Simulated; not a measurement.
# TaAgO3: one candidate structure, part 3 of 3

Aim: relax TaAgO3 from this start, structure listed in a database for this formula (R-3c, No. 167), and see where it ends.

DFT r2SCAN, scalar-relativistic, plane waves, PAW.

**4. Relaxing cell and atoms**

input.yaml reads:

```yaml
crystal:
  lattice:
    - [2.7619272106, 1.5945994185, 4.5889036732]
    - [-2.7619272106, 1.5945994185, 4.5889036732]
    - [0.0, -3.1891988371, 4.5889036732]
  atoms:
    - { symbol: Ta, position: [0.5, 0.5, 0.5] }
    - { symbol: Ta, position: [0.0, 0.0, 0.0] }
    - { symbol: Ag, position: [0.25, 0.25, 0.25] }
    - { symbol: Ag, position: [0.75, 0.75, 0.75] }
    - { symbol: O, position: [0.3069985533, 0.1930014467, 0.75] }
    - { symbol: O, position: [0.1930014467, 0.75, 0.3069985533] }
    - { symbol: O, position: [0.75, 0.3069985533, 0.1930014467] }
    - { symbol: O, position: [0.6930014467, 0.8069985533, 0.25] }
    - { symbol: O, position: [0.25, 0.6930014467, 0.8069985533] }
    - { symbol: O, position: [0.8069985533, 0.25, 0.6930014467] }
basis:
  ecutwfc: 500
kpoints:
  mp_grid: { grid: [6, 6, 6] }
hamiltonian:
  xc: r2scan
scf:
  occupations: { method: gaussian, width: 0.02 }
output:
  forces: true
  stress: true
  eigenvalues: true
relax:
  adjacent_minimum: "off"
  f_tol: 0.01
  max_steps: 80
  cell: { stress_tol: 0.05 }
```

Run with:

```console
dft run input.yaml --threads 1 --pin off --max-ram 2560MiB --backend cpu --events-out ev --progress --plain --runs-dir out
```

The log of the run:

```text
Warning: RAYON_NUM_THREADS=1 ignored (pool sized by the plan → 1); use --threads N
[... 11 set-up lines as earlier in the session ...]
Crystal: 10 atoms, lattice volume = 121.262 Å³
Basis set: ecut = 500 eV, 3077 PW (Γ), exchange–correlation on 180×180×180 points (64 copies of the dense FFT grid, shifted against one another)
Bands: 60, of which v1, the nominal top of the filled ones, is band 50 counted from 1 (49 counted from 0)
[... 1 set-up line as earlier in the session ...]
Space group: R-3c (ITA 167), of the structure as read, at distance tolerance 4.9e-5 Å
k-points: 32 of 216
[... 13 set-up lines as earlier in the session ...]
SCF iter   1: F=—  HF=-38514.674519 eV  |F-HF|=—  |Δ(HF+E_count)|=         —  Δρ=1.25e-2  dr2=2.07e-1  dr2_τ=4.93e-1  ethr=1.77e-3  ⟨swp⟩=6.2  Hψ=6762  notcnv=0  defer=5
preconditioner: auto → Resta (q_TF=auto, 2.642 Å⁻¹)  ε∞=7.4  [insulator: Δε(μ)=2.622 eV  Ē_g=10.990 eV  σ=0.020 eV  W_gap=1.00  n_scr=32 (ndim 8)  ℏωp=27.8 eV  f_vac=0.000  D(μ)=0.00/eV (n_scr^D=0)  ε∞_Penn≈7.4]
SCF iter   2: F=—  HF=-38514.743382 eV  |F-HF|=—  |Δ(HF+E_count)|=   6.89e-2  Δρ=6.02e-3  dr2=2.35e-2  dr2_τ=8.28e-3  ethr=2.07e-4  ⟨swp⟩=2.2  Hψ=3529  notcnv=0  defer=83
SCF iter   3: F=—  HF=-38514.743785 eV  |F-HF|=—  |Δ(HF+E_count)|=   4.03e-4  Δρ=2.33e-3  dr2=3.70e-3  dr2_τ=4.38e-4  ethr=2.35e-5  ⟨swp⟩=2.0  Hψ=2074  notcnv=0  defer=83
SCF iter   4: F=—  HF=-38514.743780 eV  |F-HF|=—  |Δ(HF+E_count)|=   4.80e-6  Δρ=2.78e-4  dr2=4.80e-5  dr2_τ=1.63e-5  ethr=3.70e-6  ⟨swp⟩=2.6  Hψ=3109  notcnv=0  defer=83
SCF iter   5: F=—  HF=-38514.743940 eV  |F-HF|=—  |Δ(HF+E_count)|=   1.60e-4  Δρ=1.03e-4  dr2=6.64e-6  dr2_τ=1.21e-6  ethr=4.80e-8  ⟨swp⟩=2.0  Hψ=2733  notcnv=0  defer=83
SCF iter   6: F=—  HF=-38514.743945 eV  |F-HF|=—  |Δ(HF+E_count)|=   4.51e-6  Δρ=1.86e-5  dr2=2.65e-7  dr2_τ=5.77e-8  ethr=6.64e-9  ⟨swp⟩=2.0  Hψ=3437  notcnv=0  defer=83
SCF iter   7: F=-38514.743945 eV  HF=-38514.743945 eV  |F-HF|=1.66e-9  |Δ(HF+E_count)|=   1.53e-7  Δρ=3.92e-6  dr2=2.03e-8  dr2_τ=1.50e-9  ethr=1.00e-10  ⟨swp⟩=9.4  Hψ=7012  notcnv=0
SCF 1 converged in 7 iterations: F = -38514.743945 eV  dr2 = 2.03e-8
relax step   1: F+E_penalty+E_count = -38514.74394495 eV  Δ(F+E_penalty+E_count) = +0.000e0 eV  max|allowed force component| = 9.734e-3 eV/Å  Δτ_max = 0.0000 Å  P = -0.102 GPa  Ω = 121.262 Å³  (7 SCF iters, dr2 threshold 1.00e-7 eV, accepted)
Crystal: 10 atoms, lattice volume = 121.169 Å³
[... 2 set-up lines as earlier in the session ...]
iter 1 solved again at ethr=1.81e-8 eV; its pass at ethr=3.10e-3 eV (dr2=1.81e-5 eV) is discarded
SCF iter   1: F=—  HF=-38514.743997 eV  |F-HF|=—  |Δ(HF+E_count)|=         —  Δρ=1.85e-4  dr2=1.87e-5  dr2_τ=7.99e-4  ethr=1.81e-8  ⟨swp⟩=3.0  Hψ=8575  notcnv=0
preconditioner: auto → Resta (q_TF=auto, 2.642 Å⁻¹)  ε∞=7.6  [insulator: Δε(μ)=2.320 eV  Ē_g=10.813 eV  σ=0.020 eV  W_gap=1.00  n_scr=32 (ndim 8)  ℏωp=27.8 eV  f_vac=0.000  D(μ)=0.00/eV (n_scr^D=0)  ε∞_Penn≈7.6]
SCF iter   2: F=—  HF=-38514.744100 eV  |F-HF|=—  |Δ(HF+E_count)|=   1.03e-4  Δρ=9.39e-5  dr2=7.33e-6  dr2_τ=6.31e-7  ethr=1.81e-8  ⟨swp⟩=2.0  Hψ=3520  notcnv=0
SCF iter   3: F=—  HF=-38514.744100 eV  |F-HF|=—  |Δ(HF+E_count)|=   2.37e-8  Δρ=4.72e-5  dr2=1.66e-6  dr2_τ=2.73e-7  ethr=7.33e-9  ⟨swp⟩=2.0  Hψ=2901  notcnv=0
SCF iter   4: F=—  HF=-38514.744100 eV  |F-HF|=—  |Δ(HF+E_count)|=   1.66e-7  Δρ=1.69e-5  dr2=1.82e-7  dr2_τ=4.64e-8  ethr=1.66e-9  ⟨swp⟩=2.0  Hψ=2882  notcnv=0
SCF iter   5: F=—  HF=-38514.744100 eV  |F-HF|=—  |Δ(HF+E_count)|=   1.63e-7  Δρ=8.67e-6  dr2=5.50e-8  dr2_τ=6.47e-9  ethr=1.82e-10  ⟨swp⟩=2.0  Hψ=2989  notcnv=0
SCF iter   6: F=-38514.744100 eV  HF=-38514.744100 eV  |F-HF|=6.55e-11  |Δ(HF+E_count)|=   2.08e-8  Δρ=2.69e-6  dr2=5.17e-9  dr2_τ=5.10e-10  ethr=3.65e-11  ⟨swp⟩=4.7  Hψ=6383  notcnv=0
SCF 2 converged in 6 iterations: F = -38514.744100 eV  dr2 = 5.17e-9
relax step   2: F+E_penalty+E_count = -38514.74410041 eV  Δ(F+E_penalty+E_count) = -1.555e-4 eV  max|allowed force component| = 7.386e-3 eV/Å  Δτ_max = 0.0017 Å  P = +0.023 GPa  Ω = 121.169 Å³  energy of the carried Pulay correction = +5.227e-5 eV  (6 SCF iters, dr2 threshold 3.65e-8 eV, accepted)
Crystal: 10 atoms, lattice volume = 121.112 Å³
Basis set: ecut = 500 eV, 3065 PW (Γ), exchange–correlation on 180×180×180 points (64 copies of the dense FFT grid, shifted against one another)
iter 1 solved again at ethr=2.27e-8 eV; its pass at ethr=3.10e-3 eV (dr2=2.27e-5 eV) is discarded
SCF iter   1: F=—  HF=-38514.743963 eV  |F-HF|=—  |Δ(HF+E_count)|=         —  Δρ=2.19e-4  dr2=2.39e-5  dr2_τ=1.14e-3  ethr=2.27e-8  ⟨swp⟩=3.0  Hψ=8732  notcnv=0
preconditioner: auto → Resta (q_TF=auto, 2.643 Å⁻¹)  ε∞=7.6  [insulator: Δε(μ)=2.315 eV  Ē_g=10.815 eV  σ=0.020 eV  W_gap=1.00  n_scr=32 (ndim 8)  ℏωp=27.8 eV  f_vac=0.000  D(μ)=0.00/eV (n_scr^D=0)  ε∞_Penn≈7.6]
SCF iter   2: F=—  HF=-38514.744063 eV  |F-HF|=—  |Δ(HF+E_count)|=   1.01e-4  Δρ=1.08e-4  dr2=8.68e-6  dr2_τ=9.03e-7  ethr=2.27e-8  ⟨swp⟩=2.0  Hψ=3328  notcnv=0
SCF iter   3: F=—  HF=-38514.744199 eV  |F-HF|=—  |Δ(HF+E_count)|=   1.36e-4  Δρ=4.30e-5  dr2=1.31e-6  dr2_τ=2.47e-7  ethr=8.68e-9  ⟨swp⟩=2.7  Hψ=3080  notcnv=0
SCF iter   4: F=—  HF=-38514.744200 eV  |F-HF|=—  |Δ(HF+E_count)|=   5.76e-7  Δρ=1.78e-5  dr2=2.06e-7  dr2_τ=5.84e-8  ethr=1.31e-9  ⟨swp⟩=2.0  Hψ=3004  notcnv=0
SCF iter   5: F=—  HF=-38514.744200 eV  |F-HF|=—  |Δ(HF+E_count)|=   1.13e-7  Δρ=9.46e-6  dr2=5.95e-8  dr2_τ=7.11e-9  ethr=2.06e-10  ⟨swp⟩=2.0  Hψ=2692  notcnv=0
SCF iter   6: F=-38514.744200 eV  HF=-38514.744200 eV  |F-HF|=4.37e-10  |Δ(HF+E_count)|=   3.78e-8  Δρ=1.89e-6  dr2=2.49e-9  dr2_τ=3.25e-10  ethr=1.25e-11  ⟨swp⟩=3.5  Hψ=7499  notcnv=0
SCF 3 converged in 6 iterations: F = -38514.744200 eV  dr2 = 2.49e-9
relax step   3: F+E_penalty+E_count = -38514.74419984 eV  Δ(F+E_penalty+E_count) = -9.943e-5 eV  max|allowed force component| = 3.941e-3 eV/Å  Δτ_max = 0.0021 Å  P = +0.075 GPa  Ω = 121.112 Å³  energy of the carried Pulay correction = +8.726e-5 eV  (6 SCF iters, dr2 threshold 1.25e-8 eV, accepted)
Crystal: 10 atoms, lattice volume = 121.176 Å³
iter 1 solved again at ethr=4.15e-8 eV; its pass at ethr=3.10e-3 eV (dr2=4.15e-5 eV) is discarded
SCF iter   1: F=—  HF=-38514.743908 eV  |F-HF|=—  |Δ(HF+E_count)|=         —  Δρ=2.33e-4  dr2=4.34e-5  dr2_τ=1.42e-3  ethr=4.15e-8  ⟨swp⟩=2.9  Hψ=7752  notcnv=0
preconditioner: auto → Resta (q_TF=auto, 2.642 Å⁻¹)  ε∞=7.6  [insulator: Δε(μ)=2.312 eV  Ē_g=10.808 eV  σ=0.020 eV  W_gap=1.00  n_scr=32 (ndim 8)  ℏωp=27.8 eV  f_vac=0.000  D(μ)=0.00/eV (n_scr^D=0)  ε∞_Penn≈7.6]
SCF iter   2: F=—  HF=-38514.744010 eV  |F-HF|=—  |Δ(HF+E_count)|=   1.02e-4  Δρ=1.19e-4  dr2=1.51e-5  dr2_τ=1.03e-6  ethr=4.15e-8  ⟨swp⟩=2.0  Hψ=3008  notcnv=0
SCF iter   3: F=—  HF=-38514.744142 eV  |F-HF|=—  |Δ(HF+E_count)|=   1.32e-4  Δρ=4.15e-5  dr2=1.43e-6  dr2_τ=2.62e-7  ethr=1.51e-8  ⟨swp⟩=2.2  Hψ=2884  notcnv=0
SCF iter   4: F=—  HF=-38514.744143 eV  |F-HF|=—  |Δ(HF+E_count)|=   7.90e-7  Δρ=1.77e-5  dr2=2.06e-7  dr2_τ=3.56e-8  ethr=1.43e-9  ⟨swp⟩=2.0  Hψ=2804  notcnv=0
SCF iter   5: F=—  HF=-38514.744143 eV  |F-HF|=—  |Δ(HF+E_count)|=   1.34e-7  Δρ=9.12e-6  dr2=6.03e-8  dr2_τ=8.05e-9  ethr=2.06e-10  ⟨swp⟩=2.0  Hψ=2983  notcnv=0
SCF iter   6: F=-38514.744143 eV  HF=-38514.744143 eV  |F-HF|=3.88e-9  |Δ(HF+E_count)|=   2.97e-8  Δρ=2.50e-6  dr2=5.34e-9  dr2_τ=1.08e-9  ethr=1.51e-11  ⟨swp⟩=4.1  Hψ=7735  notcnv=0
SCF 4 converged in 6 iterations: F = -38514.744143 eV  dr2 = 5.34e-9
relax step   4: F+E_penalty+E_count = -38514.74414307 eV  Δ(F+E_penalty+E_count) = +5.677e-5 eV  max|allowed force component| = 4.866e-3 eV/Å  Δτ_max = 0.0023 Å  P = -0.119 GPa  Ω = 121.176 Å³  energy of the carried Pulay correction = +4.907e-5 eV  (6 SCF iters, dr2 threshold 1.51e-8 eV, rejected (line search))
Crystal: 10 atoms, lattice volume = 121.134 Å³
iter 1 solved again at ethr=1.25e-8 eV; its pass at ethr=3.10e-3 eV (dr2=1.25e-5 eV) is discarded
SCF iter   1: F=—  HF=-38514.744044 eV  |F-HF|=—  |Δ(HF+E_count)|=         —  Δρ=1.24e-4  dr2=1.30e-5  dr2_τ=3.83e-4  ethr=1.25e-8  ⟨swp⟩=2.9  Hψ=8070  notcnv=0
preconditioner: auto → Resta (q_TF=auto, 2.642 Å⁻¹)  ε∞=7.6  [insulator: Δε(μ)=2.310 eV  Ē_g=10.811 eV  σ=0.020 eV  W_gap=1.00  n_scr=32 (ndim 8)  ℏωp=27.8 eV  f_vac=0.000  D(μ)=0.00/eV (n_scr^D=0)  ε∞_Penn≈7.6]
SCF iter   2: F=—  HF=-38514.744066 eV  |F-HF|=—  |Δ(HF+E_count)|=   2.17e-5  Δρ=6.39e-5  dr2=4.48e-6  dr2_τ=2.98e-7  ethr=1.25e-8  ⟨swp⟩=2.0  Hψ=3008  notcnv=0
SCF iter   3: F=—  HF=-38514.744206 eV  |F-HF|=—  |Δ(HF+E_count)|=   1.40e-4  Δρ=2.36e-5  dr2=4.85e-7  dr2_τ=8.46e-8  ethr=4.48e-9  ⟨swp⟩=2.0  Hψ=2789  notcnv=0
SCF iter   4: F=—  HF=-38514.744206 eV  |F-HF|=—  |Δ(HF+E_count)|=   1.83e-7  Δρ=9.78e-6  dr2=6.73e-8  dr2_τ=1.36e-8  ethr=4.85e-10  ⟨swp⟩=2.0  Hψ=2793  notcnv=0
SCF iter   5: F=—  HF=-38514.744206 eV  |F-HF|=—  |Δ(HF+E_count)|=   4.01e-8  Δρ=5.19e-6  dr2=1.94e-8  dr2_τ=2.54e-9  ethr=6.73e-11  ⟨swp⟩=2.0  Hψ=2996  notcnv=0
SCF iter   6: F=—  HF=-38514.744206 eV  |F-HF|=—  |Δ(HF+E_count)|=   9.26e-9  Δρ=1.35e-6  dr2=1.64e-9  dr2_τ=3.17e-10  ethr=1.94e-11  ⟨swp⟩=2.0  Hψ=3008  notcnv=0
SCF iter   7: F=—  HF=-38514.744206 eV  |F-HF|=—  |Δ(HF+E_count)|=  2.18e-10  Δρ=4.07e-7  dr2=1.01e-10  dr2_τ=1.04e-11  ethr=1.00e-12  ⟨swp⟩=4.5  Hψ=8116  notcnv=0
SCF iter   8: F=-38514.744206 eV  HF=-38514.744206 eV  |F-HF|=0.00e0  |Δ(HF+E_count)|=  5.82e-11  Δρ=5.02e-8  dr2=1.91e-12  dr2_τ=7.50e-13  ethr=1.00e-12  ⟨swp⟩=4.0  Hψ=5778  notcnv=0
SCF 5 converged in 8 iterations: F = -38514.744206 eV  dr2 = 1.91e-12
relax step   5: F+E_penalty+E_count = -38514.74420614 eV  Δ(F+E_penalty+E_count) = -6.299e-6 eV  max|allowed force component| = 9.053e-5 eV/Å  Δτ_max = 0.0011 Å  P = -0.000 GPa  Ω = 121.134 Å³  energy of the carried Pulay correction = +7.478e-5 eV  (8 SCF iters, accepted)
[... 1 set-up line as earlier in the session ...]
iter 1 solved again at ethr=1.30e-8 eV; its pass at ethr=3.10e-3 eV (dr2=1.30e-5 eV) is discarded
SCF iter   1: F=—  HF=-38514.743994 eV  |F-HF|=—  |Δ(HF+E_count)|=         —  Δρ=3.63e-6  dr2=1.68e-9  dr2_τ=9.88e-9  ethr=1.30e-8  ⟨swp⟩=4.5  Hψ=12755  notcnv=0
preconditioner: auto → Resta (q_TF=auto, 2.642 Å⁻¹)  ε∞=7.6  [insulator: Δε(μ)=2.312 eV  Ē_g=10.812 eV  σ=0.020 eV  W_gap=1.00  n_scr=32 (ndim 8)  ℏωp=27.8 eV  f_vac=0.000  D(μ)=0.00/eV (n_scr^D=0)  ε∞_Penn≈7.6]
SCF iter   2: F=—  HF=-38514.744127 eV  |F-HF|=—  |Δ(HF+E_count)|=   1.33e-4  Δρ=1.94e-6  dr2=4.76e-10  dr2_τ=5.51e-10  ethr=1.68e-12  ⟨swp⟩=3.6  Hψ=4618  notcnv=0
SCF iter   3: F=-38514.744127 eV  HF=-38514.744127 eV  |F-HF|=7.28e-12  |Δ(HF+E_count)|=  8.37e-10  Δρ=1.79e-7  dr2=1.08e-11  dr2_τ=4.42e-11  ethr=1.00e-12  ⟨swp⟩=3.5  Hψ=7266  notcnv=0
SCF 6 converged in 3 iterations: F = -38514.744127 eV  dr2 = 1.08e-11
relax step   6: F+E_penalty+E_count = -38514.74412705 eV  Δ(F+E_penalty+E_count) = +7.909e-5 eV  max|allowed force component| = 8.710e-5 eV/Å  Δτ_max = 0.0000 Å  P = +0.000 GPa  Ω = 121.134 Å³  stress off target by 5.87e-4 GPa  SCF on the basis re-selected at this cell (its energy is not comparable with the rows above)  (3 SCF iters)
basis re-selected at this cell: Δ(F+E_penalty+E_count) = +7.909e-5 eV, ΔP = +0.000 GPa vs the last step (what re-selecting the basis moved, of the pressure what is left beyond the Pulay correction that the steps carried, after the strain that the cell walked since its last selection, with what the two solves' SCF thresholds leave and, on support functions, any second-order correction that the steps lacked; it is no measure of the basis error at this ecutwfc). This SCF's stress stands 5.87e-4 GPa from its target on what of the cell is left free (relax.cell.stress_tol is 5.00e-2 GPa) and its largest allowed force component is 8.71e-5 eV/Å (relax.f_tol is 1.00e-2 eV/Å): within both
SCF converged after 3 iterations
Free energy (F): -38514.744127 eV
Harris-Foulkes:  -38514.744127 eV  (|F-HF|=7.28e-12)
Internal energy: -38514.744127 eV  (E = F + TS)
E sigma→0 (E₀):  -38514.744127 eV
Fermi energy:    12.415697 eV
--- Per-component energies (eV) ---
  E_band       = -962.964495
  E_kinetic    = 2843.791350
  E_local      = -8140.561208  (includes V_loc(G=0)·N_el)
  E_nonlocal   = 485.075803
  E_hartree    = 3337.234839
  E_xc         = -1201.184550
  E_vxc        = -1594.865218  (∫ρ·V_xc dr)
  E_paw        = -25659.374590  (= ΣΔE_a)
  E_vpaw       = -1330.340905  (= ΣTr[D̂ρ^β])
  E_aug_tail   = 0.006542  (compensation charges beyond the density's cutoff)
  E_vtau       = 99.459556  (kinetic-family band-sum trace: ∫τ·v_τ [+ j·A + Jᵃ·Aᵃ] dr)
  E_ewald      = -10177.009485
  E_core_change = -2.722827  (= ΣΔE_core)
  E_smearing   = -0.000000  (= −TS)
  E_closure    = -0.000000  (closes the sum)
  Σ components = -38514.744127   (vs F -38514.744127, Δ=0.00e0)
--- Forces (eV/Å), atoms counted from 1 ---
  atom   1  Ta     0.00000000    -0.00000000     0.00000000
  atom   2  Ta     0.00000000     0.00000000     0.00000000
  atom   3  Ag     0.00000000    -0.00000000     0.00000000
  atom   4  Ag    -0.00000000     0.00000000    -0.00000000
  atom   5  O      0.00008710     0.00000000    -0.00000000
  atom   6  O     -0.00004355    -0.00007543    -0.00000000
  atom   7  O     -0.00004355     0.00007543     0.00000000
  atom   8  O     -0.00008710     0.00000000     0.00000000
  atom   9  O      0.00004355    -0.00007543    -0.00000000
  atom  10  O      0.00004355     0.00007543     0.00000000
  max |Σ_I F_I| component: 4.63e-18 eV/Å
--- Stress (GPa, compression-positive) ---
        0.000587      -0.000000       0.000000
       -0.000000       0.000587       0.000000
        0.000000       0.000000      -0.000143
  P = ⅓ Tr σ = 0.0003 GPa (0.003 kbar)
--- Band table (eV; the first three rows and the last of 32) ---
  k-point 0: bands = ["-80.0041", "-80.0041", "-58.6734", "-58.6713", "-42.7067", "-42.7055", "-42.7041", "-42.7041", "-42.7029", "-42.7029", "-24.5814", "-24.5814", "-24.5713", "-24.4796", "-24.4796", "-24.4668", "-8.1195", "-7.3390", "-7.3390", "-6.3319", "-6.3319", "-6.3317", "5.0662", "5.0662", "5.1692", "5.7825", "5.7825", "5.8671", "7.7271", "7.7271", "7.9047", "8.9628", "9.0967", "9.1073", "9.1073", "9.1710", "9.1710", "9.6191", "9.6191", "9.7226", "9.7226", "9.8817", "9.9538", "10.0065", "10.0065", "10.5012", "10.5012", "10.7044", "11.0650", "11.0650", "13.7380", "13.7676", "13.7676", "14.1451", "16.2330", "16.9589", "16.9589", "17.5118", "18.6054", "18.6054"]
  k-point 1: bands = ["-80.0041", "-80.0041", "-58.6733", "-58.6714", "-42.7066", "-42.7056", "-42.7040", "-42.7040", "-42.7030", "-42.7030", "-24.5748", "-24.5747", "-24.5645", "-24.4868", "-24.4866", "-24.4740", "-8.0121", "-7.2794", "-7.2780", "-6.4685", "-6.4084", "-6.4073", "5.2662", "5.2682", "5.3695", "5.8200", "5.9047", "5.9903", "7.3984", "7.6253", "7.7550", "8.3946", "8.6138", "8.8798", "9.0467", "9.1667", "9.3188", "9.5223", "9.5948", "9.6510", "9.7683", "9.9068", "9.9831", "10.0093", "10.2203", "10.4394", "10.4402", "10.8744", "11.0201", "11.1118", "14.0025", "14.0407", "14.0901", "14.6947", "16.5054", "16.9302", "16.9723", "17.2678", "18.7278", "18.7860"]
  k-point 2: bands = ["-80.0041", "-80.0041", "-58.6729", "-58.6718", "-42.7064", "-42.7058", "-42.7038", "-42.7038", "-42.7032", "-42.7032", "-24.5568", "-24.5563", "-24.5456", "-24.5061", "-24.5054", "-24.4934", "-7.7123", "-7.1133", "-7.1077", "-6.8241", "-6.6093", "-6.6063", "5.7214", "5.8068", "5.8200", "6.2056", "6.2648", "6.3661", "6.7293", "7.2260", "7.2889", "7.6947", "7.8197", "8.1196", "8.8211", "9.0727", "9.2008", "9.2467", "9.4126", "9.5345", "9.8290", "9.9564", "10.0100", "10.0499", "10.3761", "10.7559", "10.7999", "10.8345", "11.1168", "11.1684", "14.4602", "14.7749", "14.8947", "15.9789", "16.2245", "16.5804", "16.6540", "17.1466", "19.5461", "19.6205"]
  k-point 31: bands = ["-80.0041", "-80.0041", "-58.6723", "-58.6723", "-42.7061", "-42.7061", "-42.7035", "-42.7035", "-42.7035", "-42.7035", "-24.5310", "-24.5310", "-24.5310", "-24.5310", "-24.5203", "-24.5203", "-7.2919", "-7.2919", "-6.8645", "-6.8645", "-6.8645", "-6.8645", "6.3208", "6.3208", "6.4926", "6.4926", "6.4926", "6.4926", "6.9951", "6.9951", "6.9951", "6.9951", "7.1959", "7.1959", "8.9039", "8.9039", "8.9039", "8.9039", "9.1500", "9.1500", "10.0444", "10.0444", "10.0444", "10.0444", "10.7211", "10.7211", "10.9903", "10.9903", "10.9903", "10.9903", "15.2213", "15.2213", "15.8796", "15.8796", "15.8796", "15.8796", "17.0150", "17.0150", "20.8318", "20.8318"]
--- Relaxed structure (5 steps of the walk, 4 accepted, 1 SCFs on fresh bases) ---
  F+E_penalty+E_count = -38514.74412705 eV   max|allowed force component| = 8.710e-5 eV/Å   (the final SCF, on the basis selected at the relaxed cell)
  cell:  # Å, volume = 121.1335 Å³
    - [2.7608601130677703, 1.5939833294579158, 4.587592900296961]
    - [-2.7608601130677703, 1.5939833294579158, 4.587592900296961]
    - [-3.1856289402876113e-34, -3.1879666589658173, 4.587592900279593]
  atoms:
    - { symbol: Ta, position: [0.5, 0.5, 0.5] }
    - { symbol: Ta, position: [-5.5846509021370114e-21, 1.011745983156537e-20, -4.532808929497104e-21] }
    - { symbol: Ag, position: [0.25, 0.25, 0.25] }
    - { symbol: Ag, position: [0.75, 0.75, 0.75] }
    - { symbol: O, position: [0.30789071369184684, 0.19210928630815316, 0.75] }
    - { symbol: O, position: [0.1921092863081532, 0.7500000000000002, 0.30789071369184684] }
    - { symbol: O, position: [0.75, 0.3078907136918468, 0.1921092863081531] }
    - { symbol: O, position: [0.6921092863081532, 0.807890713691847, 0.25000000000000006] }
    - { symbol: O, position: [0.25, 0.692109286308153, 0.8078907136918468] }
    - { symbol: O, position: [0.8078907136918471, 0.2500000000000001, 0.6921092863081533] }
```

Wall time 2.8 min (1 thread of AMD EPYC 7R43 (Zen 3), shared host); peak memory 0.98 GiB.

The steps of the relaxation:

| step | energy from step 1 (eV/cell) | largest force component (eV/Å) | pressure (GPa) | volume (Å³) |
| --- | --- | --- | --- | --- |
| 1 | 0.0000 | 0.0097 | -0.10 | 121.26 |
| 2 | -0.0002 | 0.0074 | 0.02 | 121.17 |
| 3 | -0.0003 | 0.0039 | 0.07 | 121.11 |
| 4 | -0.0002 | 0.0049 | -0.12 | 121.18 |
| 5 | -0.0003 | 0.0001 | 0.00 | 121.13 |
| 6 | -0.0002 | 0.0001 | 0.00 | 121.13 |

Step 1 is the start. Step 6 repeats the geometry before it on a plane-wave basis chosen anew for that cell, so its energy need not be comparable with the rows above. Step 4 was tried and not accepted.

Lengths and angles in the start's conventional setting:

|  | before | after | change |
| --- | --- | --- | --- |
| a (Å) | 5.524 | 5.522 | 0.0 % |
| b (Å) | 5.524 | 5.522 | 0.0 % |
| c (Å) | 13.767 | 13.763 | 0.0 % |
| volume (Å³/atom) | 12.13 | 12.11 | -0.1 % |
| shortest distance (Å) | 1.989 | 1.990 | 0.0 % |
| space group (0.01 Å) | R-3c | R-3c | same |

The run keeps the 12 symmetry operations of the start, so it could not have lowered the symmetry.

**5. Results**

This closing draws on all 3 parts. Changes of volume or cell count from the first structure of part 1.

Formation energies count from the elements, computed with the same settings in runs not shown here.

| quantity | value |
| --- | --- |
| cell (conventional) | a = 5.522 Å, b = 5.522 Å, c = 13.763 Å, α = 90.00°, β = 90.00°, γ = 120.00° |
| space group | R-3c (No. 167) |
| volume | 12.11 Å³/atom |
| gap on the mesh | 2.31 eV |
| formation energy from the elements | -2.231 eV/atom |

The space group stayed R-3c, and from the first guess the volume went from 12.50 to 12.11 Å³/atom. With -2.23 eV/atom it lies under the elements, which doesn't yet make it stable against other compounds of them. These runs have no spin-orbit coupling; with Ta it would split and shift bands.

The gaps are Kohn-Sham values of a semilocal functional, not quasiparticle or optical gaps. Such gaps usually fall short of the measured ones.
